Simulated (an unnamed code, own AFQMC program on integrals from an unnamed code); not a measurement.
# GaP (triplet): quantum Monte Carlo beside coupled cluster, aug-cc-pVDZ

Aim: compute GaP (triplet) with auxiliary-field quantum Monte Carlo on the same integrals as coupled cluster, and set the energies side by side.

Method: aug-cc-pVDZ, frozen cores; program: unnamed code, Gaussian basis, and an in-house AFQMC program on its integrals; all values are calculated.

The runs, in order: PBE (unrestricted); r2SCAN (unrestricted); PBE0 (unrestricted); B3LYP (unrestricted); wB97M-V (unrestricted); B2PLYP (unrestricted); CCSD(T) on UHF; CCSDT(Q) on UHF; CCSD(T) on UHF; MP2 on UHF; Phaseless AFQMC, CISD trial on UHF; Phaseless AFQMC, single-determinant trial on UHF; Free-projection AFQMC, CISD trial on UHF.

5 further runs of the same task are left out: 5 that didn't finish.

## (1) What is computed

The geometry is a PBE0/def2-TZVPD stationary point (not a proven minimum) of the parent state, kept for this charge and spin. No spin-orbit coupling is included. The filled d shell of Ga may be among the frozen orbitals whatever the setting's name suggests; the logs give the count.

2 atoms, charge 0, spin multiplicity 3.

Atoms are counted from 1 here; the program's logs count them from 0.

Bond lengths: P1–Ga2 2.129 Å.

## (2) PBE (unrestricted)

File in.yaml:

```yaml
crystal:
  periodic: [false, false, false]
  atoms:
    - {symbol: P, position_ang: [0.000000, 0.000000, 0.000000]}
    - {symbol: Ga, position_ang: [0.000000, 0.000000, 2.129300]}
basis:
  gaussian: {orbitals: aug-cc-pVDZ}
magnetization: {spin_polarized: true, initial_magnetization: 2}
hamiltonian: {xc: {name: PBE}}
output: {orbitals: {seedname: orbitals}}
```

Started as:

```
$ dft run in.yaml --threads 1 --pin off --events-out ev --progress --plain --max-ram 1382MiB
```

What it wrote:

```text
Functional definition: PBE
  name "PBE"
  cite "Perdew, Burke & Ernzerhof, Phys. Rev. Lett. 77, 3865 (1996) doi:10.1103/PhysRevLett.77.3865"
  parent pbe
  parameter kappa = 0.804
  parameter beta = 0.06672455060314922
  exchange = pbe_x(kappa = kappa, mu = beta*pi^2/3)
  correlation = pbe_c(beta = beta)
744 factors; their error is unknown
mean field evaluation 1: about -61649.5252 eV, gradient 1.7e1 eV
mean field evaluation 2: about -61626.3327 eV, gradient 4.8e1 eV
mean field evaluation 4: about -61651.6733 eV, gradient 3.8e0 eV
mean field evaluation 8: about -61651.7986 eV, gradient 6.5e-2 eV
mean field evaluation 16: about -61651.7987 eV, gradient 1.0e-5 eV
mean field evaluation 32: about -61651.7987 eV, gradient 5.8e-6 eV
mean field -61651.79867586 eV, -2265.6618122477 hartree, gradient 6.4e-6 eV, S^2 2.004571; 6 other end points of the search recorded, 0 dependent functions left out
reference -61651.79871297 eV, -2265.6618136114 hartree; 24, 22 occupied and 39, 41 virtual orbitals, 744 factors
Total energy: -61651.79871297 eV, -2265.6618136114 hartree
```

Wall time 7 s (1 thread of Intel Xeon Platinum 8488C (Sapphire Rapids), shared host).

From the report: ⟨S²⟩ of the determinant 2.005 (pure triplet: 2.00).

## (3) r2SCAN (unrestricted)

in.yaml: that of step 2 with these lines changed.

```diff
@@ -8,3 +8,2 @@
 magnetization: {spin_polarized: true, initial_magnetization: 2}
-hamiltonian: {xc: {name: PBE}}
-output: {orbitals: {seedname: orbitals}}
+hamiltonian: {xc: {name: r2SCAN}}
```

Same command.

What it wrote:

```text
Functional definition: r2SCAN
  name "r2SCAN"
  cite "Furness, Kaplan, Ning, Perdew & Sun, J. Phys. Chem. Lett. 11, 8208 (2020) doi:10.1021/acs.jpclett.0c02405"
  cite "Furness, Kaplan, Ning, Perdew & Sun, J. Phys. Chem. Lett. 11, 9248 (2020) doi:10.1021/acs.jpclett.0c03077"
  parent r2scan
  parameter k0 = 0.174
  parameter k1 = 0.065
  parameter a1 = 4.9479
  exchange = r2scan_x(k0 = k0, k1 = k1, a1 = a1)
  correlation = r2scan_c
744 factors; their error is unknown
mean field evaluation 1: about -61661.0494 eV, gradient 1.5e1 eV
mean field evaluation 2: about -61646.7471 eV, gradient 4.0e1 eV
mean field evaluation 4: about -61662.7884 eV, gradient 2.5e0 eV
mean field evaluation 8: about -61662.8428 eV, gradient 4.1e-2 eV
mean field evaluation 16: about -61662.8349 eV, gradient 7.9e-5 eV
mean field evaluation 32: about -61662.8348 eV, gradient 6.9e-3 eV
mean field -61662.83491252 eV, -2266.0673864643 hartree, gradient 9.0e-6 eV, S^2 2.013854; 6 other end points of the search recorded, 0 dependent functions left out
reference -61662.83493172 eV, -2266.0673871702 hartree; 24, 22 occupied and 39, 41 virtual orbitals, 744 factors
Total energy: -61662.83493172 eV, -2266.0673871702 hartree
```

It took 11 s on 1 thread of Intel Xeon Platinum 8488C (Sapphire Rapids), shared host.

From the report: ⟨S²⟩ of the determinant 2.014 (pure triplet: 2.00).

## (4) PBE0 (unrestricted)

in.yaml: that of step 3 with these lines changed.

```diff
@@ -8,2 +8,3 @@
 magnetization: {spin_polarized: true, initial_magnetization: 2}
-hamiltonian: {xc: {name: r2SCAN}}
+hamiltonian: {xc: {name: PBE0}}
+output: {orbitals: {seedname: orbitals}}
```

The command is unchanged.

What it wrote:

```text
Functional definition: PBE0
  name "PBE0"
  cite "Adamo & Barone, J. Chem. Phys. 110, 6158 (1999) doi:10.1063/1.478522"
  cite "Perdew, Burke & Ernzerhof, Phys. Rev. Lett. 77, 3865 (1996) doi:10.1103/PhysRevLett.77.3865"
  parent pbe
  parameter a = 0.25
  parameter kappa = 0.804
  parameter beta = 0.06672455060314922
  exchange = (1 - a)*pbe_x(kappa = kappa, mu = beta*pi^2/3) + a*exact_x
  correlation = pbe_c(beta = beta)
690 factors; integrals over basis functions are off by at most 5.3e-4 eV
mean field evaluation 1: about -61652.0279 eV, gradient 1.3e1 eV
mean field evaluation 2: about -61647.1028 eV, gradient 2.6e1 eV
mean field evaluation 4: about -61653.5350 eV, gradient 1.1e0 eV
mean field evaluation 8: about -61653.5466 eV, gradient 1.0e-2 eV
mean field evaluation 16: about -61653.5466 eV, gradient 7.8e-5 eV
mean field -61653.54661623 eV, -2265.7260478717 hartree, gradient 1.4e-5 eV, S^2 2.008586; 1 other end points of the search recorded, 0 dependent functions left out
reference -61653.54664357 eV, -2265.7260488763 hartree; 24, 22 occupied and 39, 41 virtual orbitals, 690 factors
Total energy: -61653.54664357 eV, -2265.7260488763 hartree
```

Wall time 2.7 s (1 thread of Intel Xeon Platinum 8488C (Sapphire Rapids), shared host).

From the report: ⟨S²⟩ of the determinant 2.009 (pure triplet: 2.00).

## (5) B3LYP (unrestricted)

in.yaml: that of step 4 with these lines changed.

```diff
@@ -8,3 +8,2 @@
 magnetization: {spin_polarized: true, initial_magnetization: 2}
-hamiltonian: {xc: {name: PBE0}}
-output: {orbitals: {seedname: orbitals}}
+hamiltonian: {xc: {name: B3LYP}}
```

Launched as before.

What it wrote:

```text
Functional definition: B3LYP
  name "B3LYP"
  cite "Stephens, Devlin, Chabalowski & Frisch, J. Phys. Chem. 98, 11623 (1994) doi:10.1021/j100096a001"
  cite "Becke, Phys. Rev. A 38, 3098 (1988) doi:10.1103/PhysRevA.38.3098"
  cite "Lee, Yang & Parr, Phys. Rev. B 37, 785 (1988) doi:10.1103/PhysRevB.37.785"
  cite "Vosko, Wilk & Nusair, Can. J. Phys. 58, 1200 (1980) doi:10.1139/p80-159"
  parameter a0 = 0.2
  parameter ax = 0.72
  parameter ac = 0.81
  exchange = (1 - a0 - ax)*slater_x + ax*b88_x + a0*exact_x
  correlation = (1 - ac)*vwn_rpa_c + ac*lyp_c
690 factors; integrals over basis functions are off by at most 5.3e-4 eV
mean field evaluation 1: about -61664.1343 eV, gradient 1.4e1 eV
mean field evaluation 2: about -61656.3010 eV, gradient 3.2e1 eV
mean field evaluation 4: about -61665.7905 eV, gradient 1.5e0 eV
mean field evaluation 8: about -61665.8118 eV, gradient 1.2e-2 eV
mean field evaluation 16: about -61665.8118 eV, gradient 1.1e-5 eV
mean field evaluation 32: about -61665.4583 eV, gradient 5.9e-1 eV
mean field -61665.81181109 eV, -2266.1767854690 hartree, gradient 1.0e-5 eV, S^2 2.006705; 6 other end points of the search recorded, 0 dependent functions left out
reference -61665.81199367 eV, -2266.1767921786 hartree; 24, 22 occupied and 39, 41 virtual orbitals, 690 factors
Total energy: -61665.81199367 eV, -2266.1767921786 hartree
```

Wall time 8 s (1 thread of Intel Xeon Platinum 8488C (Sapphire Rapids), shared host).

From the report: ⟨S²⟩ of the determinant 2.007 (pure triplet: 2.00).

## (6) wB97M-V (unrestricted)

in.yaml: that of step 5 with these lines changed.

```diff
@@ -8,2 +8,3 @@
 magnetization: {spin_polarized: true, initial_magnetization: 2}
-hamiltonian: {xc: {name: B3LYP}}
+hamiltonian: {xc: {name: wB97M-V}}
+output: {orbitals: {seedname: orbitals}}
```

Launched as before.

What it wrote:

```text
Functional definition: wB97M-V
  name "wB97M-V"
  cite "Mardirossian & Head-Gordon, J. Chem. Phys. 144, 214110 (2016) doi:10.1063/1.4952647"
  cite "Becke, J. Chem. Phys. 107, 8554 (1997) doi:10.1063/1.475007"
  cite "Vydrov & Van Voorhis, J. Chem. Phys. 133, 244103 (2010) doi:10.1063/1.3521275"
  # Of w^i u^j: cxij and so on, Table III.
  parameter omega = 0.3/bohr
  parameter cx = 0.15
  parameter cx01 = 1.007
  parameter cx10 = 0.259
  parameter css00 = 0.443
  parameter css04 = -1.437
  parameter css10 = -4.535
  parameter css20 = -3.390
  parameter css43 = 4.278
  parameter cos00 = 1.000
  parameter cos10 = 1.358
  parameter cos20 = 2.924
  parameter cos21 = -8.812
  parameter cos60 = -1.390
  parameter cos61 = 9.142
  parameter b = 6.0
  parameter c = 0.01
  gx(w, u) = 1 - cx + cx01*u + cx10*w
  gss(w, u) = css00 + css04*u^4 + css10*w + css20*w^2 + css43*w^4*u^3
  gos(w, u) = cos00 + cos10*w + (cos20 + cos21*u)*w^2 + (cos60 + cos61*u)*w^6
  exchange = spin_sum(e_x_unif_sr(omega)*gx(b97_w, b97_u_x)) + cx*exact_x_sr(omega) + exact_x_lr(omega)
  correlation = spin_sum(e_c_pw_mod_same_spin*gss(b97_w, b97_u_same))
      + integral(e_c_pw_mod_opposite_spin*gos(b97_w_opposite, b97_u_opposite)) + vv10(b, c)
690 factors; integrals over basis functions are off by at most 5.3e-4 eV
257 factors; integrals over basis functions are off by at most 1.8e-5 eV
mean field evaluation 1: about -61659.5131 eV, gradient 1.1e1 eV
mean field evaluation 2: about -61659.8464 eV, gradient 9.5e0 eV
mean field evaluation 4: about -61660.5726 eV, gradient 3.1e-1 eV
mean field evaluation 8: about -61660.5747 eV, gradient 1.8e-2 eV
mean field evaluation 16: about -61660.5748 eV, gradient 1.2e-4 eV
mean field -61660.57476703 eV, -2265.9843276497 hartree, gradient 5.3e-6 eV, S^2 2.010811; 1 other end points of the search recorded, 0 dependent functions left out
reference -61660.57480646 eV, -2265.9843290988 hartree; 24, 22 occupied and 39, 41 virtual orbitals, 690 factors
Total energy: -61660.57480646 eV, -2265.9843290988 hartree
```

It took 11 s on 1 thread of Intel Xeon Platinum 8488C (Sapphire Rapids), shared host; peak memory 0.3 GiB.

From the report: ⟨S²⟩ of the determinant 2.011 (pure triplet: 2.00).

## (7) B2PLYP (unrestricted)

in.yaml: that of step 6 with these lines changed.

```diff
@@ -8,3 +8,3 @@
 magnetization: {spin_polarized: true, initial_magnetization: 2}
-hamiltonian: {xc: {name: wB97M-V}}
-output: {orbitals: {seedname: orbitals}}
+hamiltonian: {xc: {name: B2PLYP}}
+correlation: {electrons: outside_noble_gas}
```

The command is unchanged.

What it wrote:

```text
Functional definition: B2PLYP
  name "B2PLYP"
  cite "Grimme, J. Chem. Phys. 124, 034108 (2006) doi:10.1063/1.2148954"
  cite "Becke, Phys. Rev. A 38, 3098 (1988) doi:10.1103/PhysRevA.38.3098"
  cite "Lee, Yang & Parr, Phys. Rev. B 37, 785 (1988) doi:10.1103/PhysRevB.37.785"
  parameter a = 0.53
  parameter c = 0.27
  exchange = (1 - a)*b88_x + a*exact_x
  correlation = (1 - c)*lyp_c + c*(mp2_os + mp2_ss)
690 factors; integrals over basis functions are off by at most 5.3e-4 eV
mean field evaluation 1: about -61646.7264 eV, gradient 1.1e1 eV
mean field evaluation 2: about -61646.7287 eV, gradient 1.1e1 eV
mean field evaluation 4: about -61647.7819 eV, gradient 1.3e0 eV
mean field evaluation 8: about -61647.8024 eV, gradient 3.2e-2 eV
mean field evaluation 16: about -61647.8024 eV, gradient 1.6e-4 eV
mean field evaluation 32: about -61647.8003 eV, gradient 5.9e-2 eV
mean field -61647.80243578 eV, -2265.5149531335 hartree, gradient 8.7e-6 eV, S^2 2.015757; 2 other end points of the search recorded, 0 dependent functions left out
19 core orbitals not correlated: weight in the atoms' cores, before any rotation towards them, 0.992 or more for the frozen orbitals, at most 0.007 for the correlated occupied ones
reference -61647.80255036 eV, -2265.5149573444 hartree; 5, 3 occupied and 39, 41 virtual orbitals, 690 factors
second order -4.86534952 eV of doubles, -0.00000000 eV of singles
Total energy: -61649.11619473 eV, -2265.5632328846 hartree
```

It took 9.5 s on 1 thread of Intel Xeon Platinum 8488C (Sapphire Rapids), shared host.

From the report: ⟨S²⟩ of the determinant 2.016 (pure triplet: 2.00).

## (8) CCSD(T) on UHF

in.yaml: that of step 7 with these lines changed.

```diff
@@ -8,3 +8,2 @@
 magnetization: {spin_polarized: true, initial_magnetization: 2}
-hamiltonian: {xc: {name: B2PLYP}}
-correlation: {electrons: outside_noble_gas}
+correlation: {method: ccsd_t, electrons: outside_noble_gas, hamiltonian_folder: ham}
```

Same command.

What it wrote:

```text
Functional definition: HF
  name "HF"
  cite "Fock, Z. Phys. 61, 126 (1930) doi:10.1007/BF01340294"
  parent pbe
  exchange = exact_x
  correlation = 0
690 factors; integrals over basis functions are off by at most 5.3e-4 eV
mean field evaluation 1: about -61603.3122 eV, gradient 8.3e0 eV
mean field evaluation 2: about -61603.3153 eV, gradient 8.4e0 eV
mean field evaluation 4: about -61604.1237 eV, gradient 1.3e0 eV
mean field evaluation 8: about -61604.1669 eV, gradient 7.6e-3 eV
mean field evaluation 16: about -61604.1714 eV, gradient 5.1e-1 eV
mean field evaluation 32: about -61604.1639 eV, gradient 2.0e-1 eV
mean field evaluation 64: about -61604.1669 eV, gradient 2.9e-6 eV
mean field evaluation 96: about -61604.2421 eV, gradient 7.5e-1 eV
mean field evaluation 128: about -61604.2186 eV, gradient 3.5e-3 eV
mean field evaluation 160: about -61604.2027 eV, gradient 5.4e-1 eV
mean field evaluation 192: about -61601.3262 eV, gradient 2.2e0 eV
mean field evaluation 224: about -61601.7377 eV, gradient 7.8e-2 eV
mean field evaluation 256: about -61601.3870 eV, gradient 5.0e0 eV
mean field evaluation 288: about -61599.9204 eV, gradient 5.5e0 eV
mean field evaluation 320: about -61604.1669 eV, gradient 4.5e-4 eV
mean field evaluation 352: about -61600.6389 eV, gradient 1.6e0 eV
mean field evaluation 384: about -61600.8759 eV, gradient 3.5e-1 eV
mean field evaluation 416: about -61602.1263 eV, gradient 6.2e-2 eV
mean field evaluation 448: about -61601.7378 eV, gradient 7.5e-4 eV
mean field evaluation 480: about -61600.7351 eV, gradient 7.1e-1 eV
mean field evaluation 512: about -61599.8279 eV, gradient 1.2e-2 eV
mean field evaluation 544: about -61604.2184 eV, gradient 7.2e-2 eV
mean field evaluation 576: about -61601.7378 eV, gradient 6.2e-4 eV
mean field evaluation 608: about -61599.0157 eV, gradient 3.4e-3 eV
mean field evaluation 640: about -61598.7175 eV, gradient 1.4e-3 eV
mean field evaluation 672: about -61604.1669 eV, gradient 1.7e-2 eV
mean field evaluation 704: about -61601.4195 eV, gradient 3.1e0 eV
mean field evaluation 736: about -61602.1263 eV, gradient 6.4e-4 eV
mean field evaluation 768: about -61598.7175 eV, gradient 2.2e-3 eV
mean field evaluation 800: about -61604.1669 eV, gradient 5.9e-4 eV
mean field -61604.26213649 eV, -2263.9148766474 hartree, gradient 2.2e-6 eV, S^2 2.186628; 17 other end points of the search recorded, 0 dependent functions left out
determinant -61604.26213649 eV, -2263.9148766474 hartree, with singles and doubles -61608.35961220 eV, -2264.0654561024 hartree
determinant -61604.21856043 eV, -2263.9132752569 hartree, with singles and doubles -61608.29095922 eV, -2264.0629331519 hartree
determinant -61604.16690704 eV, -2263.9113770295 hartree, with singles and doubles -61608.54930597 eV, -2264.0724272199 hartree
determinant -61602.12632880 eV, -2263.8363871623 hartree, with singles and doubles -61605.61382071 eV, -2263.9645501263 hartree
determinant -61601.73781681 eV, -2263.8221096101 hartree, with singles and doubles -61605.55136663 eV, -2263.9622549813 hartree
determinant -61604.26213649 eV, -2263.9148766474 hartree, with singles and doubles -61608.27731591 eV, -2264.0624317695 hartree
determinant -61604.21856043 eV, -2263.9132752569 hartree, with singles and doubles -61608.28783666 eV, -2264.0628183999 hartree
determinant -61604.16690704 eV, -2263.9113770295 hartree, with singles and doubles -61608.54738922 eV, -2264.0723567805 hartree
19 core orbitals not correlated: weight in the atoms' cores, before any rotation towards them, 0.995 or more for the frozen orbitals, at most 0.004 for the correlated occupied ones
reference -61604.16690703 eV, -2263.9113770291 hartree; 5, 3 occupied and 39, 41 virtual orbitals, 690 factors
second order -3.66839913 eV of doubles, -0.00000000 eV of singles
cycle   1  -4.38048199 eV  change    1.9e-7 eV  update   1.8e-6
perturbative correction -0.22309077 eV, -0.0081984346 hartree
Total energy: -61608.77047979 eV, -2264.0805552077 hartree
```

Run time: 43 s. Hardware: 1 thread of Intel Xeon Platinum 8488C (Sapphire Rapids), shared host.

From the report: ⟨S²⟩ of the determinant 2.044 (pure triplet: 2.00); correlation -4.6036 eV; T1 0.029; largest double amplitude 0.04.

This run also writes the integrals to the folder ham.

## (9) CCSDT(Q) on UHF

in.yaml: that of step 8 with these lines changed.

```diff
@@ -8,2 +8,2 @@
 magnetization: {spin_polarized: true, initial_magnetization: 2}
-correlation: {method: ccsd_t, electrons: outside_noble_gas, hamiltonian_folder: ham}
+correlation: {method: ccsdt_q, electrons: outside_noble_gas}
```

The command is unchanged.

What it wrote:

```text
Functional definition: HF
  name "HF"
  cite "Fock, Z. Phys. 61, 126 (1930) doi:10.1007/BF01340294"
  parent pbe
  exchange = exact_x
  correlation = 0
1130 factors; integrals over basis functions are off by at most 1.5e-7 eV
mean field evaluation 1: about -61603.3145 eV, gradient 8.4e0 eV
mean field evaluation 2: about -61603.3154 eV, gradient 8.3e0 eV
mean field evaluation 4: about -61604.1234 eV, gradient 1.3e0 eV
mean field evaluation 8: about -61604.1670 eV, gradient 7.6e-3 eV
mean field evaluation 16: about -61604.1715 eV, gradient 5.1e-1 eV
mean field evaluation 32: about -61604.1639 eV, gradient 2.0e-1 eV
mean field evaluation 64: about -61602.8872 eV, gradient 7.5e0 eV
mean field evaluation 96: about -61604.2185 eV, gradient 1.2e-1 eV
mean field evaluation 128: about -61604.2622 eV, gradient 2.2e-6 eV
mean field evaluation 160: about -61604.2600 eV, gradient 9.5e-2 eV
mean field evaluation 192: about -61601.7376 eV, gradient 6.0e-2 eV
mean field evaluation 224: about -61599.4953 eV, gradient 6.9e0 eV
mean field evaluation 256: about -61601.5670 eV, gradient 1.1e0 eV
mean field evaluation 288: about -61604.2187 eV, gradient 3.0e-2 eV
mean field evaluation 320: about -61600.6947 eV, gradient 1.3e0 eV
mean field evaluation 352: about -61600.8681 eV, gradient 3.4e-1 eV
mean field evaluation 384: about -61600.8784 eV, gradient 5.8e-1 eV
mean field evaluation 416: about -61601.9971 eV, gradient 1.7e0 eV
mean field evaluation 448: about -61600.6063 eV, gradient 2.8e0 eV
mean field evaluation 480: about -61600.0853 eV, gradient 6.7e0 eV
mean field evaluation 512: about -61599.8274 eV, gradient 6.0e-2 eV
mean field evaluation 544: about -61604.1669 eV, gradient 2.8e-2 eV
mean field evaluation 576: about -61598.4972 eV, gradient 5.9e0 eV
mean field evaluation 608: about -61601.4619 eV, gradient 5.2e0 eV
mean field evaluation 640: about -61604.0283 eV, gradient 1.7e0 eV
mean field evaluation 672: about -61602.1264 eV, gradient 1.3e-2 eV
mean field -61604.26223960 eV, -2263.9148804365 hartree, gradient 2.2e-6 eV, S^2 2.186627; 16 other end points of the search recorded, 0 dependent functions left out
determinant -61604.26223960 eV, -2263.9148804365 hartree, with singles and doubles -61608.35972189 eV, -2264.0654601335 hartree
determinant -61604.21866456 eV, -2263.9132790835 hartree, with singles and doubles -61608.29107275 eV, -2264.0629373240 hartree
determinant -61604.16700728 eV, -2263.9113807136 hartree, with singles and doubles -61608.54941345 eV, -2264.0724311697 hartree
determinant -61602.12642867 eV, -2263.8363908325 hartree, with singles and doubles -61605.61393224 eV, -2263.9645542248 hartree
determinant -61601.73791812 eV, -2263.8221133332 hartree, with singles and doubles -61605.55143523 eV, -2263.9622575023 hartree
determinant -61604.26223960 eV, -2263.9148804365 hartree, with singles and doubles -61608.27742997 eV, -2264.0624359612 hartree
determinant -61604.21866456 eV, -2263.9132790835 hartree, with singles and doubles -61608.28794873 eV, -2264.0628225183 hartree
determinant -61604.16700728 eV, -2263.9113807136 hartree, with singles and doubles -61608.54749454 eV, -2264.0723606509 hartree
19 core orbitals not correlated: weight in the atoms' cores, before any rotation towards them, 0.995 or more for the frozen orbitals, at most 0.004 for the correlated occupied ones
reference -61604.16700728 eV, -2263.9113807136 hartree; 5, 3 occupied and 39, 41 virtual orbitals, 1130 factors
second order -3.66840561 eV of doubles, -0.00000000 eV of singles
cycle   1  -4.12637975 eV  change   -4.6e-1 eV  update   9.5e-2
cycle   2  -4.43420327 eV  change   -3.1e-1 eV  update   4.9e-2
cycle   3  -4.65078071 eV  change   -2.2e-1 eV  update   3.2e-2
cycle   4  -4.63317690 eV  change    1.8e-2 eV  update   1.2e-2
cycle   5  -4.64006840 eV  change   -6.9e-3 eV  update   7.4e-3
cycle   6  -4.64515507 eV  change   -5.1e-3 eV  update   3.8e-3
cycle   7  -4.64398155 eV  change    1.2e-3 eV  update   2.3e-3
cycle   8  -4.64394511 eV  change    3.6e-5 eV  update   1.4e-3
cycle   9  -4.64519212 eV  change   -1.2e-3 eV  update   7.4e-4
cycle  10  -4.64444608 eV  change    7.5e-4 eV  update   4.2e-4
cycle  11  -4.64476160 eV  change   -3.2e-4 eV  update   2.7e-4
cycle  12  -4.64485097 eV  change   -8.9e-5 eV  update   1.5e-4
cycle  13  -4.64491577 eV  change   -6.5e-5 eV  update   9.1e-5
cycle  14  -4.64498376 eV  change   -6.8e-5 eV  update   4.5e-5
cycle  15  -4.64496524 eV  change    1.9e-5 eV  update   2.4e-5
cycle  16  -4.64495879 eV  change    6.5e-6 eV  update   1.4e-5
cycle  17  -4.64495823 eV  change    5.6e-7 eV  update   9.4e-6
cycle  18  -4.64495653 eV  change    1.7e-6 eV  update   5.9e-6
cycle  19  -4.64495810 eV  change   -1.6e-6 eV  update   3.2e-6
cycle  20  -4.64495945 eV  change   -1.4e-6 eV  update   1.8e-6
cycle  21  -4.64495957 eV  change   -1.2e-7 eV  update   1.0e-6
cycle  22  -4.64495963 eV  change   -5.7e-8 eV  update   5.8e-7
perturbative correction -0.02000091 eV, -0.0007350198 hartree
Total energy: -61608.83196782 eV, -2264.0828148511 hartree
```

Wall time 60 s (1 thread of Intel Xeon Platinum 8488C (Sapphire Rapids), shared host); peak memory 0.44 GiB.

From the report: ⟨S²⟩ of the determinant 2.044 (pure triplet: 2.00); correlation -4.6650 eV; T1 0.032; largest double amplitude 0.05.

(Continued in part 2 of 2.)
